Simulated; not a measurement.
**LiH: response to strain**

Aim: deform LiH (zz strain of +1 %) and compute stress, forces and field gradients with LAPW, PAW and all-electron datasets made for the crystal.

Program: an electronic-structure code. Level of theory: DFT LDA, scalar-relativistic. These are calculated values, not measurements.

**1. Starting point**

It takes space group Fm-3m (No. 225, cubic). Conventional cell: a = 4.065 Å, b = 4.065 Å, c = 4.065 Å, α = 90.00°, β = 90.00°, γ = 90.00°. Around Li (site symmetry m-3m) lie 6 H at 2.03 Å. Around H (site symmetry m-3m) lie 6 Li at 2.03 Å.

Coordinates:

```xyz
2
Lattice="0.0000 2.0325 2.0325 2.0325 0.0000 2.0325 2.0325 2.0325 0.0000" Properties=species:S:1:pos:R:3 pbc="T T T"
Li    0.0000    0.0000    0.0000
H     2.0325    2.0325    2.0325
```

Atoms are numbered in the order of the input: Li1, H2.

**2. After the deformation**

Space group Fm-3m before, I4/mmm after.

**3. All-electron LAPW**

The input, input.yaml:

```yaml
crystal:
  lattice:
    - [0.0, 2.0325, 2.052825]
    - [2.0325, 0.0, 2.052825]
    - [2.0325, 2.0325, 0.0]
  atoms:
    - { symbol: Li, position: [0.0, 0.0, 0.0] }
    - { symbol: H, position: [0.5, 0.5, 0.5] }
kpoints:
  mp_grid: { grid: [11, 11, 11] }
  band_path:
    path:
      - [0.0, 0.0, 0.0]
      - [0.0, 0.5, 0.5]
      - [0.25, 0.75, 0.5]
      - [0.0, 0.5, 0.0]
      - [0.0, 0.0, 0.0]
      - [0.5, 0.5, 0.0]
      - [0.3725370062, 0.6274629938, 0.0]
      - [-0.3725370062, 0.3725370062, 0.0]
      - [0.0, 0.0, 0.0]
    npoints: 5
scf:
  occupations: { method: fermi_dirac, width: 0.03 }
hamiltonian:
  xc: lda
  pseudopotentials: { kind: all_electron, lapw: { basis_error: 0.001 } }
output:
  forces: true
  stress: true
  eigenvalues: true
```

On the command line:

```
dft run input.yaml --threads 1 --pin off --max-ram 3072MiB --backend cpu --events-out ev --progress --plain --runs-dir out
```

The log of the run, cut to the lines that bear on the results:

```text
LAPW: plane waves up to 6.778 Å⁻¹, error target 1.0e-3 eV per atom; small_component_spin mean_spin; H in spheres of 0.939 Å, 1 of its electrons in bands, Dirac shells []; Li in spheres of 1.093 Å, 3 of its electrons in bands, Dirac shells []
[...]
Pseudopotentials: kind: all_electron
Pseudopotential: Li, LAPW, valence charge 3, Koelling and Harmon's equation, gaussian nucleus
Pseudopotential: H, LAPW, valence charge 1, Koelling and Harmon's equation, gaussian nucleus
Functional definition: SPW92
[...]
Crystal: 2 atoms, lattice volume = 16.961 Å³
Basis set: ecut = 175.01349024355997 eV, 89 PW (Γ), exchange–correlation at level 2
Bands: 6, of which v1, the nominal top of the filled ones, is band 2 counted from 1 (1 counted from 0)
Symmetry: 16 space group operations
Space group: I4/mmm (ITA 139), of the structure as read, at distance tolerance 2.6e-5 Å
k-points: 126 of 1331
[...]
SCF iter   1: F=—  HF=-218.434066 eV  |F-HF|=—  |Δ(HF+E_count)|=         —  Δρ=4.38e-2  dr2=3.41e-1  ethr=8.52e-3  ⟨swp⟩=2.0  Hψ=6021  notcnv=0
[...]
SCF iter   5: F=-218.191104 eV  HF=-218.191104 eV  |F-HF|=6.55e-10  |Δ(HF+E_count)|=   8.23e-7  Δρ=1.51e-6  dr2=2.35e-10  ethr=6.83e-8  ⟨swp⟩=2.0  Hψ=1764  notcnv=0
[...]
NSCF: frozen V_eff on 41 k-points
SCF converged after 5 iterations
Free energy (F): -218.191104 eV
[...]
E sigma→0 (E₀):  -218.191104 eV
Fermi energy:    1.679072 eV
[...]
--- Forces (eV/Å), atoms counted from 1 ---
  atom   1  Li     0.00000000    -0.00000000    -0.00000000
  atom   2  H     -0.00000000     0.00000000    -0.00000000
[...]
--- Stress (GPa, compression-positive) ---
       -3.967964      -0.000000       0.000000
       -0.000000      -3.967964       0.000000
        0.000000       0.000000      -4.537970
  P = ⅓ Tr σ = -4.1580 GPa (-41.580 kbar)
--- Band table (eV; the first three rows and the last of 126) ---
  k-point 0: bands = ["-43.1871", "-5.0458", "15.7807", "17.1859", "17.1859", "17.2659"]
[...]
```

Wall time 2.1 s (1 thread of Intel Xeon 6975P-C (Granite Rapids), shared host); peak memory 0.27 GiB.

This run gives: pressure -4.16 GPa; gap 2.55 eV, indirect from X to M.

**4. PAW on the default files**

The input, input.yaml:

```yaml
crystal:
  lattice:
    - [0.0, 2.0325, 2.052825]
    - [2.0325, 0.0, 2.052825]
    - [2.0325, 2.0325, 0.0]
  atoms:
    - { symbol: Li, position: [0.0, 0.0, 0.0] }
    - { symbol: H, position: [0.5, 0.5, 0.5] }
kpoints:
  mp_grid: { grid: [11, 11, 11] }
scf:
  occupations: { method: fermi_dirac, width: 0.03 }
hamiltonian:
  xc: lda
  pseudopotentials: { kind: paw }
output:
  forces: true
  stress: true
  eigenvalues: true
  efg: { contact_densities: true }
  write_density: true
  write_potential: true
  elf: true
  volumetric_format: npy
```

On the command line:

```
dft run input.yaml --threads 1 --pin off --max-ram 3072MiB --backend cpu --events-out ev --progress --plain --runs-dir out
```

The log of the run:

```text
Engine: dft
Pseudopotentials: kind: paw
Pseudopotential: Li, paw, valence charge 3, recommended cutoff 420 eV (normal)
Pseudopotential: H, paw, valence charge 1, recommended cutoff 420 eV (normal)
[... 1 set-up line as earlier in the session ...]
  exchange = slater_x
  correlation = pw_c
Crystal: 2 atoms, lattice volume = 16.961 Å³
Basis set: ecut = 420 eV, 331 PW (Γ)
Bands: 6, of which v1, the nominal top of the filled ones, is band 2 counted from 1 (1 counted from 0)
[... 2 set-up lines as earlier in the session ...]
k-points: 126 of 1331
Non-local potential: Li, projectors of the file, l = 0: 3, l = 1: 2, l = 2: 1
Non-local potential: H, projectors of the file, l = 0: 2, l = 1: 1
PAW form: soft (Blöchl's): semilocal exchange-correlation on the pseudo side does not see the compensation charge
PAW one-centre angular grid: Li, 110 points (default); XC on 64 Gauss nodes
PAW one-centre angular grid: H, 110 points (default); XC on 64 Gauss nodes
Initial density: superposition of atomic densities (neutral atoms: chi_scale 0, normalization atom), corrected by the library's trained network
Initial wavefunctions: pseudopotential atomic-orbital guess
Functional: x = slater, c = lda
SCF iter   1: F=—  HF=-218.195691 eV  |F-HF|=—  |Δ(HF+E_count)|=         —  Δρ=1.21e-2  dr2=1.65e-2  ethr=1.77e-3  ⟨swp⟩=4.0  Hψ=6048  notcnv=0
preconditioner: auto → none  [insulator: Δε(μ)=2.606 eV  Ē_g=13.393 eV  σ=0.030 eV  W_gap=1.00  n_scr=0 (ndim 8)  ℏωp=12.8 eV  f_vac=0.000  D(μ)=0.00/eV (n_scr^D=0)  ε∞_Penn≈1.9]
SCF iter   2: F=—  HF=-218.186591 eV  |F-HF|=—  |Δ(HF+E_count)|=   9.10e-3  Δρ=4.08e-3  dr2=1.69e-3  ethr=4.12e-4  ⟨swp⟩=1.8  Hψ=1952  notcnv=0
SCF iter   3: F=—  HF=-218.185271 eV  |F-HF|=—  |Δ(HF+E_count)|=   1.32e-3  Δρ=1.61e-4  dr2=1.97e-6  ethr=4.23e-5  ⟨swp⟩=2.3  Hψ=1410  notcnv=0
SCF iter   4: F=—  HF=-218.185270 eV  |F-HF|=—  |Δ(HF+E_count)|=   1.21e-6  Δρ=1.85e-5  dr2=4.40e-8  ethr=4.92e-8  ⟨swp⟩=2.8  Hψ=988  notcnv=0
iter 5 did not close the SCF: its close was put off for the readings that it lacked (scf_convergence_deferred on its scf_iter line)
SCF iter   5: F=-218.185270 eV  HF=-218.185270 eV  |F-HF|=1.13e-11  |Δ(HF+E_count)|=   2.98e-8  Δρ=2.53e-6  dr2=8.00e-10  ethr=1.10e-9  ⟨swp⟩=1.1  Hψ=776  notcnv=0
SCF iter   6: F=-218.185270 eV  HF=-218.185270 eV  |F-HF|=1.42e-13  |Δ(HF+E_count)|=  1.16e-10  Δρ=9.00e-8  dr2=5.46e-13  ethr=2.00e-11  ⟨swp⟩=3.0  Hψ=2513  notcnv=0
the search or the solves at the SCF's close seem to have found levels that the self-consistency loop had missed (the run counts 1). By its estimate they hold under 1e-12 electrons; where the run keeps them, the occupations were computed again with them
SCF 1 converged in 6 iterations: F = -218.185270 eV  dr2 = 5.46e-13
SCF converged after 6 iterations
Free energy (F): -218.185270 eV
Harris-Foulkes:  -218.185270 eV  (|F-HF|=1.42e-13)
Internal energy: -218.185270 eV  (E = F + TS)
E sigma→0 (E₀):  -218.185270 eV
Fermi energy:    1.812080 eV
--- Per-component energies (eV) ---
  E_band       = -89.723317
  E_kinetic    = 34.996320
  E_local      = -125.548155  (includes V_loc(G=0)·N_el)
  E_nonlocal   = -31.704744
  E_hartree    = 35.020300
  E_xc         = -19.529041
  E_vxc        = -25.473623  (∫ρ·V_xc dr)
  E_paw        = -18.941753  (= ΣΔE_a)
  E_vpaw       = -12.032741  (= ΣTr[D̂ρ^β])
  E_aug_tail   = -0.000977  (compensation charges beyond the density's cutoff)
  E_ewald      = -92.477220
  E_smearing   = -0.000000  (= −TS)
  E_closure    = 0.000000  (closes the sum)
  Σ components = -218.185270   (vs F -218.185270, Δ=0.00e0)
--- Forces (eV/Å), atoms counted from 1 ---
  atom   1  Li     0.00000000     0.00000000     0.00000000
  atom   2  H      0.00000000    -0.00000000    -0.00000000
  max |Σ_I F_I| component: 1.01e-30 eV/Å
--- Stress (GPa, compression-positive) ---
       -3.985892      -0.000000       0.000000
       -0.000000      -3.985892       0.000000
        0.000000       0.000000      -4.556899
  P = ⅓ Tr σ = -4.1762 GPa (-41.762 kbar)
--- PAW observables at the nuclei: V_zz in 10²¹ V/m², potentials from the cell's mean, atoms counted from 1 ---
  atom   1  Li V_zz =    +0.008496   η = 0.0000   by run symmetry: allowed
            electrostatic potential = -161.583907 V   contact ρ = 91.325137 e/Å³
  atom   2  H  V_zz =    -0.016159   η = 0.0000   by run symmetry: allowed
            electrostatic potential = -36.159874 V   contact ρ = 2.619063 e/Å³
--- Band table (eV; the first three rows and the last of 126) ---
  k-point 0: bands = ["-43.0249", "-4.9140", "15.9169", "17.3145", "17.3145", "17.3945"]
  k-point 1: bands = ["-43.0215", "-4.7717", "14.6488", "16.6435", "17.0239", "17.0459"]
  k-point 2: bands = ["-43.0124", "-4.3524", "11.8179", "15.5991", "16.4718", "16.5037"]
  k-point 125: bands = ["-42.9697", "0.3579", "3.1724", "9.6655", "10.8548", "15.1567"]
```

Wall time 0.96 s (1 thread of Intel Xeon 6975P-C (Granite Rapids), shared host); peak memory 0.34 GiB.

This run gives: pressure -4.18 GPa; gap on the k mesh 2.74 eV (an odd mesh misses the zone boundary).

The fields are shown in the conventional cell of this run's space group, carried over from its grid by interpolation.

Density in a lattice plane of the grid's cell (edges 2.87 and 4.11 Å, at 0.000 of the third edge), which holds Li and H.

Ten even steps from '0' (0.05 e/Å³) to '9' (9.38 e/Å³):
```
7520000000000025
2100000000000001
0000000000000000
0000000000000000
0000000000000000
0000000000000000
0000000000000000
0000000000000000
1000000000000000
1100000000000001
1000000000000000
0000000000000000
0000000000000000
0000000000000000
0000000000000000
0000000000000000
0000000000000000
2100000000000001
7520000000000025
9731000000000137
```
Columns run along the first of these edges and rows up along the second, over one cell in 16 and 20 even steps from the bottom left corner. Atoms in the plane (fractional): Li at (0.00, 0.00), H at (0.00, 0.50).

ELF in the same plane.

Ten even steps from '0' (0.02) to '9' (1.00):
```
9973000010000379
7631000010000136
1100000000000001
0000000000000000
4333210000012333
8886531000135688
9999752101257999
9999973101379999
9999974111479999
9999985212589999
9999974111479999
9999973101379999
9999752101257999
8886531000135688
4333210000012333
0000000000000000
1100000000000001
7631000010000136
9973000010000379
9984000111000489
```
Columns run along the first of these edges and rows up along the second, over one cell in 16 and 20 even steps from the bottom left corner. Atoms in the plane (fractional): Li at (0.00, 0.00), H at (0.00, 0.50).

Both are smooth fields of the valence electrons: close to the nuclei they are not physical.

Outside the cores ELF peaks at 1.00 at H.

**5. Datasets made for this crystal**

input.yaml: that of step 4 with these lines changed.

```diff
@@ -14,3 +14,3 @@
   xc: lda
-  pseudopotentials: { kind: paw }
+  pseudopotentials: { kind: all_electron, datasets: crystal }
 output:
@@ -20,5 +20 @@
   efg: { contact_densities: true }
-  write_density: true
-  write_potential: true
-  elf: true
-  volumetric_format: npy
```

On the command line:

```
dft run input.yaml --threads 1 --pin off --max-ram 3072MiB --backend cpu --events-out ev --progress --plain --runs-dir out
```

The log of the run, cut to the lines that bear on the results:

```text
[...]
[... 1 set-up line as earlier in the session ...]
Pseudopotential: Li, paw, valence charge 3, recommended cutoff 200 eV (normal), Koelling and Harmon's equation, gaussian nucleus
Pseudopotential: H, paw, valence charge 1, recommended cutoff 200 eV (normal), Koelling and Harmon's equation, gaussian nucleus
[... 1 set-up line as earlier in the session ...]
[...]
Crystal: 2 atoms, lattice volume = 16.961 Å³
Basis set: ecut = 200 eV, 113 PW (Γ)
Bands: 5, of which v1, the nominal top of the filled ones, is band 1 counted from 1 (0 counted from 0)
[... 2 set-up lines as earlier in the session ...]
k-points: 126 of 1331
[...]
SCF iter   1: F=—  HF=-218.381825 eV  |F-HF|=—  |Δ(HF+E_count)|=         —  Δρ=5.60e-2  dr2=5.33e-1  ethr=2.57e-2  ⟨swp⟩=2.0  Hψ=4148  notcnv=0
[...]
--- Forces (eV/Å), atoms counted from 1 ---
  atom   1  Li     0.00000000    -0.00000000     0.00000000
  atom   2  H     -0.00000000     0.00000000     0.00000000
[...]
--- Stress (GPa, compression-positive) ---
       -3.996174      -0.000000       0.000000
       -0.000000      -3.996174       0.000000
        0.000000       0.000000      -4.561191
  P = ⅓ Tr σ = -4.1845 GPa (-41.845 kbar)
  It holds what live shells' own plane waves past their cutoff add
--- PAW observables at the nuclei: V_zz in 10²¹ V/m², potentials from the cell's mean, atoms counted from 1 ---
  atom   1  Li V_zz =    +0.008925   η = 0.0000   by run symmetry: allowed
            electrostatic potential = -161.237976 V   contact ρ = 91.331630 e/Å³
  atom   2  H  V_zz =    -0.014991   η = 0.0000   by run symmetry: allowed
            electrostatic potential = -36.168711 V   contact ρ = 2.623566 e/Å³
--- Band table (eV; the first three rows and the last of 126) ---
  k-point 0: bands = ["-5.0458", "15.7804", "17.1857"]
[...]
```

Run time: 2.3 s. Hardware: 1 thread of Intel Xeon 6975P-C (Granite Rapids), shared host; peak memory 0.4 GiB.

Result: pressure -4.18 GPa; gap on the k mesh 2.74 eV (an odd mesh misses the zone boundary).

**6. Stress and forces compared**

Stress (GPa, compression positive):

| method | xx | yy | zz | yz | xz | xy |
| --- | --- | --- | --- | --- | --- | --- |
| LAPW | -3.97 | -3.97 | -4.54 | 0.00 | 0.00 | 0.00 |
| PAW | -3.99 | -3.99 | -4.56 | 0.00 | 0.00 | 0.00 |
| crystal datasets | -4.00 | -4.00 | -4.56 | 0.00 | 0.00 | 0.00 |

```
          method  pressure (GPa)  gap on the k mesh (eV)  Vzz Li1 (10²¹ V/m²)  Vzz H2 (10²¹ V/m²)  SCF cycles, all passes
            LAPW           -4.16                    2.74                    –                   –                       5
             PAW           -4.18                    2.74                 0.01               -0.02                       6
crystal datasets           -4.18                    2.74                 0.01               -0.01                       6
```

**7. Outcome**

| quantity | value |
| --- | --- |
| pressure | LAPW -4.16, PAW -4.18, crystal datasets -4.18 GPa |
| largest shear or deviatoric stress (LAPW) | 0.38 GPa |

In words: The largest part of the stress beyond the pressure is 0.38 GPa in size, in the zz component; the atoms are carried along and not relaxed. No run of the undeformed cell stands beside it, so the pressure holds what the given cell had before the change. PAW: stress within 0.02 GPa of LAPW. Crystal datasets: stress within 0.03 GPa of LAPW.
